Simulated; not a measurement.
**YbP (Fm-3m): the volume at zero pressure**

Aim: the volume at which the pressure of YbP (Fm-3m) vanishes.

Program: an electronic-structure code. Level of theory: DFT PBE, scalar-relativistic, plane waves, PAW. These are calculated values, not measurements.

**The experiment to reproduce.**

“Thermal Properties of Heavy Fermion Compound YbP”, 2001, arxiv:cond-mat/0107085 reports, for a bulk crystal of YbP at 300 K: lattice constant a 5.542 Å.

The results are compared with them further down.

### 1 Starting point

The structure is cubic, space group Fm-3m (No. 225). The conventional cell has a = 5.551 Å, b = 5.551 Å, c = 5.551 Å, α = 90.00°, β = 90.00°, γ = 90.00°. Yb (site symmetry m-3m) has 6 P at 2.78 Å as nearest neighbours. P (site symmetry m-3m) is surrounded by 6 Yb at 2.78 Å.

Structure file:

```cif
data_structure
_symmetry_space_group_name_H-M 'Fm-3m'
_symmetry_Int_Tables_number 225
_cell_length_a 5.5515
_cell_length_b 5.5515
_cell_length_c 5.5515
_cell_angle_alpha 90.000
_cell_angle_beta 90.000
_cell_angle_gamma 90.000
_cell_volume 171.09
loop_
_atom_site_label
_atom_site_type_symbol
_atom_site_symmetry_multiplicity
_atom_site_Wyckoff_symbol
_atom_site_fract_x
_atom_site_fract_y
_atom_site_fract_z
_atom_site_occupancy
Yb1 Yb 4 b 0.50000 0.00000 0.00000 1
P1 P 4 a 0.00000 0.00000 0.00000 1
```

Starting moments: Yb 1.00 μB.

### 2 First run, at the start cell

input.yaml

```yaml
crystal:
  lattice:
    - [0.0, 2.77575, 2.77575]
    - [2.77575, 0.0, 2.77575]
    - [2.77575, 2.77575, 0.0]
  atoms:
    - { symbol: Yb, position: [0.5, 0.5, 0.5], spin: 1.0 }
    - { symbol: P, position: [0.0, 0.0, 0.0] }
basis:
  ecutwfc: 420
  ecutrho_ratio: 4
kpoints:
  mp_grid: { grid: [10, 10, 10] }
hamiltonian:
  xc: pbe
scf:
  occupations: { method: gaussian, width: 0.05 }
output:
  forces: true
  stress: true
  eigenvalues: true
  populations: true
magnetization:
  spin_polarized: true
```

Started as:

```
dft run input.yaml --threads 1 --pin off --max-ram 2560MiB --backend cpu --events-out ev --progress --plain --runs-dir out
```

Standard output, cut to the lines that bear on the results:

```text
Warning: where an SCF of this run starts from atoms to list the orders of its open shells, Yb (site 0, from 0) starts with 0.44 μB on its 4f shell and 0.44 μB on its 5d shell, in the place of the 1.00 μB that the deck gives it: its open shells can hold no more by Hund's first rule. To [...]
Warning: RAYON_NUM_THREADS=1 ignored (pool sized by the plan → 1); use --threads N
Yb: projections on atomic orbitals take those of the free atom [Kr 4d10] 4f14 5s2 5p6 5d0 6s2, of charge +0.00 (hamiltonian.pseudopotentials.projection_atoms); the dataset's partial waves leave at most 1.5e-4 of an orbital's norm unspanned inside its sphere
[...]
Pseudopotentials: kind: paw
Pseudopotential: Yb, paw, valence charge 24, recommended cutoff 420 eV (normal), Yb.paw
Pseudopotential: P, paw, valence charge 5, recommended cutoff 420 eV (normal), P.paw
Functional definition: PBE
[...]
Crystal: 2 atoms, lattice volume = 42.773 Å³
Basis set: ecut = 420 eV, 869 PW (Γ), exchange–correlation on 54×54×54 points (8 copies of the dense FFT grid, shifted against one another)
Bands: 19, of which v1, the nominal top of the filled ones, is band 15 counted from 1 (14 counted from 0)
Symmetry: 48 space group operations
Space group: Fm-3m (ITA 225), of the structure as read, at distance tolerance 3.5e-5 Å
Magnetic group: BNS 225.116 (UNI 1618), of the structure as read, at distance tolerance 3.5e-5 Å
k-points: 47 of 1000
[...]
Starting moments: Σ|m| = 1 μB on 1 of 2 sites
[...]
SCF iter   1: F=—  HF=-14553.201675 eV  |F-HF|=—  |Δ(HF+E_count)|=         —  Δρ=4.18e-2 (↑4.18e-2 ↓1.71e-2)  dr2=1.54e0  dr2_m=1.25e-1  M=0.315 μB ∫|m|=0.315 μB  β_m=0.30  ethr=3.10e-3  ⟨swp⟩=5.8  Hψ=9110  notcnv=0
[...]
spin=Collinear: Kerker preconditioning applied to the charge; magnetization (m = ρ↑ − ρ↓) channel mixes plain (no charge-response kernel on spin).
[...]
SCF iter  14: F=-14553.077962 eV  HF=-14553.077962 eV  |F-HF|=3.63e-8  |Δ(HF+E_count)|=   2.91e-8  Δρ=4.31e-6 (↑4.17e-6 ↓4.31e-6)  dr2=2.89e-8  dr2_m=2.22e-12  M=0.000 μB ∫|m|=0.000 μB  ethr=5.02e-11  ⟨swp⟩=5.2  Hψ=8839  notcnv=0
[...]
WARN: the starting moments were not kept: the SCF closed with an absolute magnetisation of 2.6e-6 μB, where they sum to 1 μB in size (1 site). That is at most 0.1 of that sum. Measured as dr2_m measures the in/out step, that magnetisation stands 1.2e-11 eV from none, at or under the [...]
SCF converged after 14 iterations
Magnetization: 0.0000 μB (14.5000 up, 14.5000 down)
Absolute magnetization: 0.0000 μB (∫|ρ↑−ρ↓|, with the PAW one-centre terms)
Spin contamination: 0.0000 ħ² per cell (⟨S²⟩ above its minimum at these occupations)
Per-site moments (μB) at R_I (Å): [(2.370912616954872e-6, 1.1449968750000001), (-9.742234325686018e-8, 1.1449968750000001)]
Free energy (F): -14553.077962 eV
[...]
E sigma→0 (E₀):  -14553.076246 eV
Entropy (-TS):   -0.003431 eV (-1.716 meV/atom)
Fermi energy:    11.401088 eV
[...]
--- Forces (eV/Å), atoms counted from 1 ---
  atom   1  Yb     0.00000000    -0.00000000     0.00000000
  atom   2  P     -0.00000000     0.00000000     0.00000000
[...]
--- Stress (GPa, compression-positive) ---
        2.334148       0.000000       0.000000
        0.000000       2.334148      -0.000000
        0.000000      -0.000000       2.334148
  P = ⅓ Tr σ = 2.3341 GPa (23.341 kbar)
--- Band table (eV; the first three rows and the last of 94) ---
  k-point 0 ↑: bands = ["-39.4988", "-11.6211", "-11.6211", "-11.6211", "1.0723", "10.6276", "10.6276", "10.6276", "11.0428", "11.0872", "11.0872", "11.0872", "12.8709", "12.8709", "12.8709", "14.2443", "14.2443", "14.2443", "15.1708"]
[...]
--- Löwdin populations: 2 sites ---
  site symbol       q [e]    m [muB]
     0     Yb     24.0316     0.0000
     1      P      4.9288    -0.0000
  spilling = 0.001365 (of n_electrons = 29.000000)
```

Wall time 9.8 s (1 thread of Arm Neoverse V1, shared host); peak memory 0.4 GiB.

Read off: volume 21.387 Å³/atom, pressure 2.33 GPa, metallic, no moment left.

### 3 Next volume, run 2

input.yaml: that of step 2 with these lines changed.

```diff
@@ -2,7 +2,7 @@
   lattice:
-    - [0.0, 2.77575, 2.77575]
-    - [2.77575, 0.0, 2.77575]
-    - [2.77575, 2.77575, 0.0]
+    - [0.0, 2.7900737576, 2.7900737576]
+    - [2.7900737576, 0.0, 2.7900737576]
+    - [2.7900737576, 2.7900737576, 0.0]
   atoms:
-    - { symbol: Yb, position: [0.5, 0.5, 0.5], spin: 1.0 }
+    - { symbol: Yb, position: [0.5, 0.5, 0.5], spin: 0.05 }
     - { symbol: P, position: [0.0, 0.0, 0.0] }
```

Started as:

```
dft run input.yaml --threads 1 --pin off --max-ram 2560MiB --backend cpu --events-out ev --progress --plain --runs-dir out
```

Standard output, cut to the lines that bear on the results:

```text
Warning: where an SCF of this run starts from atoms to list the orders of its open shells, Yb (site 0, from 0) starts with 0.44 μB on its 4f shell, in the place of the 0.05 μB that the deck gives it: an open f shell starts with all that it can hold by Hund's first rule. To start from [...]
Warning: RAYON_NUM_THREADS=1 ignored (pool sized by the plan → 1); use --threads N
Yb: projections on atomic orbitals take those of the free atom [Kr 4d10] 4f14 5s2 5p6 5d0 6s2, of charge +0.00 (hamiltonian.pseudopotentials.projection_atoms); the dataset's partial waves leave at most 1.5e-4 of an orbital's norm unspanned inside its sphere
[...]
[... 4 set-up lines as earlier in the session ...]
[...]
Crystal: 2 atoms, lattice volume = 43.439 Å³
Basis set: ecut = 420 eV, 869 PW (Γ), exchange–correlation on 54×54×54 points (8 copies of the dense FFT grid, shifted against one another)
Bands: 19, of which v1, the nominal top of the filled ones, is band 15 counted from 1 (14 counted from 0)
[...]
WARN: the starting moments were not kept: the SCF closed with an absolute magnetisation of 7.2e-6 μB, where they sum to 0.05 μB in size (1 site). That is at most 0.1 of that sum. Measured as dr2_m measures the in/out step, that magnetisation stands 9.1e-11 eV from none, at or under the [...]
SCF converged after 14 iterations
Magnetization: 0.0000 μB (14.5000 up, 14.5000 down)
Absolute magnetization: 0.0000 μB (∫|ρ↑−ρ↓|, with the PAW one-centre terms)
Spin contamination: 0.0000 ħ² per cell (⟨S²⟩ above its minimum at these occupations)
Per-site moments (μB) at R_I (Å): [(6.303424196539769e-6, 1.1509054250100001), (5.894318091953091e-7, 1.1509054250100001)]
Free energy (F): -14553.085289 eV
[...]
E sigma→0 (E₀):  -14553.083431 eV
Entropy (-TS):   -0.003716 eV (-1.858 meV/atom)
Fermi energy:    11.172041 eV
[...]
--- Forces (eV/Å), atoms counted from 1 ---
  atom   1  Yb     0.00000000    -0.00000000     0.00000000
  atom   2  P     -0.00000000     0.00000000     0.00000000
[...]
--- Stress (GPa, compression-positive) ---
        1.210262      -0.000000      -0.000000
        0.000000       1.210262       0.000000
       -0.000000      -0.000000       1.210262
  P = ⅓ Tr σ = 1.2103 GPa (12.103 kbar)
--- Band table (eV; the first three rows and the last of 94) ---
  k-point 0 ↑: bands = ["-39.7427", "-11.8676", "-11.8676", "-11.8676", "0.9091", "10.4128", "10.4128", "10.4128", "10.8201", "10.8612", "10.8612", "10.8612", "12.6105", "12.6105", "12.6105", "14.0400", "14.0400", "14.0400", "14.9505"]
[...]
--- Löwdin populations: 2 sites ---
  site symbol       q [e]    m [muB]
     0     Yb     24.0121     0.0000
     1      P      4.9481     0.0000
  spilling = 0.001374 (of n_electrons = 29.000000)
```

Wall time 10 s (1 thread of Arm Neoverse V1, shared host); peak memory 0.4 GiB.

In short: volume 21.719 Å³/atom, pressure 1.21 GPa, a metal on this mesh, no moment left.

### 4 A new volume, run 3

input.yaml: that of step 3 with these lines changed.

```diff
@@ -2,5 +2,5 @@
   lattice:
-    - [0.0, 2.7900737576, 2.7900737576]
-    - [2.7900737576, 0.0, 2.7900737576]
-    - [2.7900737576, 2.7900737576, 0.0]
+    - [0.0, 2.806792393, 2.806792393]
+    - [2.806792393, 0.0, 2.806792393]
+    - [2.806792393, 2.806792393, 0.0]
   atoms:
```

Started as:

```
dft run input.yaml --threads 1 --pin off --max-ram 2560MiB --backend cpu --events-out ev --progress --plain --runs-dir out
```

Standard output, cut to the lines that bear on the results:

```text
Warning: where an SCF of this run starts from atoms to list the orders of its open shells, Yb (site 0, from 0) starts with 0.44 μB on its 4f shell, in the place of the 0.05 μB that the deck gives it: an open f shell starts with all that it can hold by Hund's first rule. To start from [...]
Warning: RAYON_NUM_THREADS=1 ignored (pool sized by the plan → 1); use --threads N
Yb: projections on atomic orbitals take those of the free atom [Kr 4d10] 4f14 5s2 5p6 5d0 6s2, of charge +0.00 (hamiltonian.pseudopotentials.projection_atoms); the dataset's partial waves leave at most 1.5e-4 of an orbital's norm unspanned inside its sphere
[...]
[... 4 set-up lines as earlier in the session ...]
[...]
Crystal: 2 atoms, lattice volume = 44.224 Å³
Basis set: ecut = 420 eV, 869 PW (Γ), exchange–correlation on 54×54×54 points (8 copies of the dense FFT grid, shifted against one another)
Bands: 19, of which v1, the nominal top of the filled ones, is band 15 counted from 1 (14 counted from 0)
[...]
WARN: the starting moments were not kept: the SCF closed with an absolute magnetisation of 8.4e-7 μB, where they sum to 0.05 μB in size (1 site). That is at most 0.1 of that sum. Measured as dr2_m measures the in/out step, that magnetisation stands 7.9e-13 eV from none, at or under the [...]
SCF converged after 13 iterations
Magnetization: -0.0000 μB (14.5000 up, 14.5000 down)
Absolute magnetization: 0.0000 μB (∫|ρ↑−ρ↓|, with the PAW one-centre terms)
Spin contamination: 0.0000 ħ² per cell (⟨S²⟩ above its minimum at these occupations)
Per-site moments (μB) at R_I (Å): [(-6.226863903172908e-7, 1.1578018621125), (-1.1986075211363748e-7, 1.1578018621125)]
Free energy (F): -14553.088183 eV
[...]
E sigma→0 (E₀):  -14553.086165 eV
Entropy (-TS):   -0.004037 eV (-2.018 meV/atom)
Fermi energy:    10.909678 eV
[...]
--- Forces (eV/Å), atoms counted from 1 ---
  atom   1  Yb     0.00000000    -0.00000000     0.00000000
  atom   2  P     -0.00000000    -0.00000000    -0.00000000
[...]
--- Stress (GPa, compression-positive) ---
       -0.011513       0.000000      -0.000000
        0.000000      -0.011513       0.000000
       -0.000000      -0.000000      -0.011513
  P = ⅓ Tr σ = -0.0115 GPa (-0.115 kbar)
--- Band table (eV; the first three rows and the last of 94) ---
  k-point 0 ↑: bands = ["-40.0223", "-12.1501", "-12.1501", "-12.1501", "0.7226", "10.1668", "10.1668", "10.1668", "10.5652", "10.6025", "10.6025", "10.6025", "12.3132", "12.3132", "12.3132", "13.8059", "13.8059", "13.8059", "14.6980"]
[...]
--- Löwdin populations: 2 sites ---
  site symbol       q [e]    m [muB]
     0     Yb     23.9900    -0.0000
     1      P      4.9698    -0.0000
  spilling = 0.001387 (of n_electrons = 29.000000)
```

It took 9.3 s on 1 thread of Arm Neoverse V1, shared host; peak memory 0.4 GiB.

In short: volume 22.112 Å³/atom, pressure -0.01 GPa, a metal on this mesh, no moment left.

### 5 The runs together

| run | functional | volume (Å³/atom) | pressure (GPa) | energy from the first of its functional (meV/atom) | k mesh |
| --- | --- | --- | --- | --- | --- |
| 1 | PBE | 21.387 | 2.33 | 0.0 | 10×10×10 |
| 2 | PBE | 21.719 | 1.21 | -3.6 | 10×10×10 |
| 3 | PBE | 22.112 | -0.01 | -5.0 | 10×10×10 |

### 6 What came out

| quantity | value |
| --- | --- |
| volume | 22.112 Å³/atom |
| pressure | -0.01 GPa |
| conventional cell | a = 5.614 Å, b = 5.614 Å, c = 5.614 Å, α = 90.00°, β = 90.00°, γ = 90.00° |
| gap on the mesh | none (metal) |

What this shows: The volume went from 21.39 to 22.11 Å³/atom (+3.4 %), where 0.01 GPa is left. A measured lattice constant a of YbP is 5.542 Å (300 K; “Thermal Properties of Heavy Fermion Compound YbP”, 2001, arxiv:cond-mat/0107085); the calculated 5.614 Å misses it by +1.3 %. The calculation has no thermal expansion or zero-point motion. A run loses the moments it was seeded with; other starts can end magnetic. No U acts on the 4f shell, so its levels can lie too near the Fermi level. Spin–orbit coupling is left out, though the cell holds Yb; it splits the 4f levels.
